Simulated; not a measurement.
**CH₃GaS: a short trajectory**

Aim: follow CH₃GaS for 30 steps with a Langevin thermostat (700 K) and see how far bonds stretch and how energy moves between motion and potential.

The runs use an electronic-structure code, Gaussian basis; PBE/6-31G*.

### Step 1. The relaxed structure

An earlier PBE0-D4/def2-TZVP relaxation fixed the geometry.

SMILES `[CH2]1[S][GaH]1`, 6 atoms, charge 0, spin multiplicity 1.

Atoms are counted from 1 here; the program's logs count them from 0.

Bond lengths: C1–S2 1.885 Å, C1–Ga3 1.931 Å, C1–H4 1.086 Å, C1–H5 1.086 Å, S2–Ga3 2.164 Å, Ga3–H6 1.530 Å. Angles: S2–C1–Ga3 69.1°, S2–C1–H4 113.0°, S2–C1–H5 113.0°, Ga3–C1–H4 120.4°, Ga3–C1–H5 120.4°, H4–C1–H5 112.7°, C1–S2–Ga3 56.5°, C1–Ga3–S2 54.5°, C1–Ga3–H6 162.5°, S2–Ga3–H6 143.1°.

### Step 2. Dynamics

Contents of in.yaml:

```yaml
crystal:
  periodic: [false, false, false]
  atoms:
    - {symbol: C, position_ang: [-0.383225, -0.010140, -0.732548]}
    - {symbol: S, position_ang: [0.604390, -1.507940, -0.153952]}
    - {symbol: Ga, position_ang: [0.393566, 0.306628, 1.006796]}
    - {symbol: H, position_ang: [-1.444860, -0.214627, -0.832010]}
    - {symbol: H, position_ang: [0.037106, 0.459486, -1.616600]}
    - {symbol: H, position_ang: [0.793023, 0.966593, 2.328315]}
basis:
  gaussian: {orbitals: "6-31G*"}
hamiltonian: {xc: {name: PBE}}
md: {timestep: 1 fs, n_steps: 30, ensemble: nvt_langevin, temperature: 700, initial_velocities: maxwell_boltzmann, friction: 0.01, seed: 321}
```

Run with:

```
$ dft run in.yaml --threads 2 --pin off --events-out ev --progress --plain --max-ram 4352MiB
```

The log of the run:

```text
Functional definition: PBE
  name "PBE"
  cite "Perdew, Burke & Ernzerhof, Phys. Rev. Lett. 77, 3865 (1996) doi:10.1103/PhysRevLett.77.3865"
  parent pbe
  parameter kappa = 0.804
  parameter beta = 0.06672455060314922
  exchange = pbe_x(kappa = kappa, mu = beta*pi^2/3)
  correlation = pbe_c(beta = beta)
901 factors; their error is unknown
mean field evaluation 1: about -64269.3697 eV, gradient 5.8e1 eV
mean field evaluation 2: about -64240.9498 eV, gradient 1.1e2 eV
mean field evaluation 4: about -64275.9057 eV, gradient 1.5e1 eV
mean field evaluation 8: about -64276.7079 eV, gradient 4.6e-2 eV
mean field evaluation 16: about -64276.6736 eV, gradient 1.9e-5 eV
mean field -64276.67357238 eV, -2362.1241854908 hartree, gradient 1.9e-5 eV, S^2 0.000000; 0 other end points of the search recorded, 0 dependent functions left out
the calculation of the forces begins
reference -64276.67361334 eV, -2362.1241869960 hartree; 28, 28 occupied and 47, 47 virtual orbitals, 901 factors
md step     0: t =     0.00 fs  T =   583.3 K  F+E_penalty+E_count = -64276.67357238 eV  E_kin = 0.452410 eV  (27 SCF iters)
these checks for a lower state are left out or cut short: starts, cluster_reference, orbital_swaps, neighbouring_geometries, increment
901 factors; their error is unknown
mean field -64276.66253452 eV, -2362.1237798570 hartree, gradient 1.2e-5 eV, S^2 0.000000; 0 other end points of the search recorded, 0 dependent functions left out
the calculation of the forces begins
reference -64276.66257547 eV, -2362.1237813619 hartree; 28, 28 occupied and 47, 47 virtual orbitals, 901 factors
md step     1: t =     1.00 fs  T =   580.2 K  F+E_penalty+E_count = -64276.66253452 eV  E_kin = 0.449953 eV  (30 SCF iters)
these checks for a lower state are left out or cut short: starts, cluster_reference, orbital_swaps, neighbouring_geometries, increment
901 factors; their error is unknown
mean field -64276.63511655 eV, -2362.1227722651 hartree, gradient 1.2e-5 eV, S^2 0.000000; 0 other end points of the search recorded, 0 dependent functions left out
the calculation of the forces begins
reference -64276.63515747 eV, -2362.1227737688 hartree; 28, 28 occupied and 47, 47 virtual orbitals, 901 factors
md step     2: t =     2.00 fs  T =   564.6 K  F+E_penalty+E_count = -64276.63511655 eV  E_kin = 0.437883 eV  (30 SCF iters)
[... from here on, the SCF cycles and remarks between the steps are left out ...]
md step     3: t =     3.00 fs  T =   506.6 K  F+E_penalty+E_count = -64276.59992553 eV  E_kin = 0.392875 eV  (30 SCF iters)
md step     4: t =     4.00 fs  T =   447.8 K  F+E_penalty+E_count = -64276.56478142 eV  E_kin = 0.347302 eV  (30 SCF iters)
md step     5: t =     5.00 fs  T =   397.0 K  F+E_penalty+E_count = -64276.54189085 eV  E_kin = 0.307918 eV  (30 SCF iters)
md step     6: t =     6.00 fs  T =   389.6 K  F+E_penalty+E_count = -64276.53431224 eV  E_kin = 0.302168 eV  (30 SCF iters)
md step     7: t =     7.00 fs  T =   379.7 K  F+E_penalty+E_count = -64276.53730406 eV  E_kin = 0.294467 eV  (30 SCF iters)
md step     8: t =     8.00 fs  T =   416.0 K  F+E_penalty+E_count = -64276.53978242 eV  E_kin = 0.322654 eV  (30 SCF iters)
md step     9: t =     9.00 fs  T =   357.9 K  F+E_penalty+E_count = -64276.53476983 eV  E_kin = 0.277542 eV  (30 SCF iters)
md step    10: t =    10.00 fs  T =   342.1 K  F+E_penalty+E_count = -64276.52729399 eV  E_kin = 0.265316 eV  (30 SCF iters)
md step    11: t =    11.00 fs  T =   371.0 K  F+E_penalty+E_count = -64276.51879041 eV  E_kin = 0.287721 eV  (30 SCF iters)
md step    12: t =    12.00 fs  T =   365.9 K  F+E_penalty+E_count = -64276.49772899 eV  E_kin = 0.283743 eV  (31 SCF iters)
md step    13: t =    13.00 fs  T =   314.6 K  F+E_penalty+E_count = -64276.46650323 eV  E_kin = 0.243964 eV  (31 SCF iters)
md step    14: t =    14.00 fs  T =   242.9 K  F+E_penalty+E_count = -64276.44071350 eV  E_kin = 0.188414 eV  (31 SCF iters)
md step    15: t =    15.00 fs  T =   252.9 K  F+E_penalty+E_count = -64276.43370111 eV  E_kin = 0.196165 eV  (31 SCF iters)
md step    16: t =    16.00 fs  T =   289.1 K  F+E_penalty+E_count = -64276.44903783 eV  E_kin = 0.224182 eV  (31 SCF iters)
md step    17: t =    17.00 fs  T =   352.8 K  F+E_penalty+E_count = -64276.46513597 eV  E_kin = 0.273621 eV  (27 SCF iters)
md step    18: t =    18.00 fs  T =   366.7 K  F+E_penalty+E_count = -64276.46498236 eV  E_kin = 0.284388 eV  (31 SCF iters)
md step    19: t =    19.00 fs  T =   392.8 K  F+E_penalty+E_count = -64276.45325747 eV  E_kin = 0.304649 eV  (31 SCF iters)
md step    20: t =    20.00 fs  T =   374.1 K  F+E_penalty+E_count = -64276.45692610 eV  E_kin = 0.290171 eV  (30 SCF iters)
md step    21: t =    21.00 fs  T =   380.2 K  F+E_penalty+E_count = -64276.49216822 eV  E_kin = 0.294850 eV  (31 SCF iters)
md step    22: t =    22.00 fs  T =   425.0 K  F+E_penalty+E_count = -64276.52052090 eV  E_kin = 0.329611 eV  (31 SCF iters)
md step    23: t =    23.00 fs  T =   386.8 K  F+E_penalty+E_count = -64276.52322529 eV  E_kin = 0.299987 eV  (31 SCF iters)
md step    24: t =    24.00 fs  T =   375.1 K  F+E_penalty+E_count = -64276.52172450 eV  E_kin = 0.290882 eV  (30 SCF iters)
md step    25: t =    25.00 fs  T =   391.5 K  F+E_penalty+E_count = -64276.52814658 eV  E_kin = 0.303639 eV  (30 SCF iters)
md step    26: t =    26.00 fs  T =   423.2 K  F+E_penalty+E_count = -64276.54761418 eV  E_kin = 0.328230 eV  (30 SCF iters)
md step    27: t =    27.00 fs  T =   451.4 K  F+E_penalty+E_count = -64276.56862554 eV  E_kin = 0.350056 eV  (30 SCF iters)
md step    28: t =    28.00 fs  T =   412.3 K  F+E_penalty+E_count = -64276.56615786 eV  E_kin = 0.319733 eV  (30 SCF iters)
md step    29: t =    29.00 fs  T =   364.6 K  F+E_penalty+E_count = -64276.53632569 eV  E_kin = 0.282786 eV  (30 SCF iters)
these checks for a lower state are left out or cut short: starts, cluster_reference, orbital_swaps, neighbouring_geometries, increment
901 factors; their error is unknown
mean field -64276.52433759 eV, -2362.1187012134 hartree, gradient 1.1e-5 eV, S^2 0.000000; 0 other end points of the search recorded, 0 dependent functions left out
the calculation of the forces begins
reference -64276.52437855 eV, -2362.1187027187 hartree; 28, 28 occupied and 47, 47 virtual orbitals, 901 factors
901 factors; their error is unknown
mean field evaluation 256: about -64276.5243 eV, gradient 1.9e-1 eV
mean field -64276.52433759 eV, -2362.1187012134 hartree, gradient 1.2e-5 eV, S^2 0.000000; 1 other end points of the search recorded, 0 dependent functions left out
the calculation of the forces begins
reference -64276.52437855 eV, -2362.1187027187 hartree; 28, 28 occupied and 47, 47 virtual orbitals, 901 factors
md step    30: t =    30.00 fs  T =   325.4 K  F+E_penalty+E_count = -64276.52433759 eV  E_kin = 0.252352 eV  (28 SCF iters)
Total energy: -64276.52437855 eV, -2362.1187027187 hartree
Atom 0 at    -0.284539     0.034355    -0.775503 Å, force     2.134182     0.209078     0.598463 eV/Å
Atom 1 at     0.679225    -1.550401    -0.265381 Å, force     0.003354     0.433587     0.207218 eV/Å
Atom 2 at     0.408747     0.230004     1.070323 Å, force    -0.706508    -0.809847    -1.441324 eV/Å
Atom 3 at    -1.258208    -0.169857    -1.107614 Å, force    -1.887236    -0.288263    -0.109367 eV/Å
Atom 4 at     0.257522     0.598843    -1.533662 Å, force     0.219780     0.159443    -0.154211 eV/Å
Atom 5 at     0.514694     0.432688     2.541686 Å, force     0.236428     0.296001     0.899221 eV/Å
Dipole moment:    -0.084660     0.481029     0.183232 e Å
```

Wall time 29 s (2 threads of Arm Neoverse V2, shared host).

### Step 3. Frames and traces

Every 2 steps, with energies from the start:

```tsv
time (fs)	T (K)	potential (meV)	Ga3–H6 (Å)
0.0	583	0.0	1.530
2.0	565	38.5	1.585
4.0	448	108.8	1.627
6.0	390	139.3	1.624
8.0	416	133.8	1.594
10.0	342	146.3	1.549
12.0	366	175.8	1.507
14.0	243	232.9	1.492
16.0	289	224.5	1.513
18.0	367	208.6	1.561
20.0	374	216.6	1.597
22.0	425	153.1	1.608
24.0	375	151.8	1.588
26.0	423	126.0	1.549
28.0	412	107.4	1.499
30.0	325	149.2	1.489
```

Positions (Å) and forces (eV/Å) at 30.0 fs:

```xyz
6

C    -0.285    0.034   -0.776    2.134    0.209    0.598
S     0.679   -1.550   -0.265    0.003    0.434    0.207
Ga    0.409    0.230    1.070   -0.707   -0.810   -1.441
H    -1.258   -0.170   -1.108   -1.887   -0.288   -0.109
H     0.258    0.599   -1.534    0.220    0.159   -0.154
H     0.515    0.433    2.542    0.236    0.296    0.899
```

### Step 4. Outcome

```
                         quantity                          value
                           length             30 steps of 1.0 fs
temperature, first and last frame                     583, 325 K
         temperature, second half  mean 373 K, from 253 to 451 K
           swing of the potential                        240 meV
                  range of Ga3–H6               1.487 to 1.630 Å
```

What this shows: The temperature starts at 583 K and ranges from 243 to 583 K; in so small a system it swings widely. The first value differs from the one set because the log counts other degrees of freedom than the draw of velocities did. Ga3–H6 swings most, by 0.14 Å; no bond breaks. A run of 30 fs gives no averages.
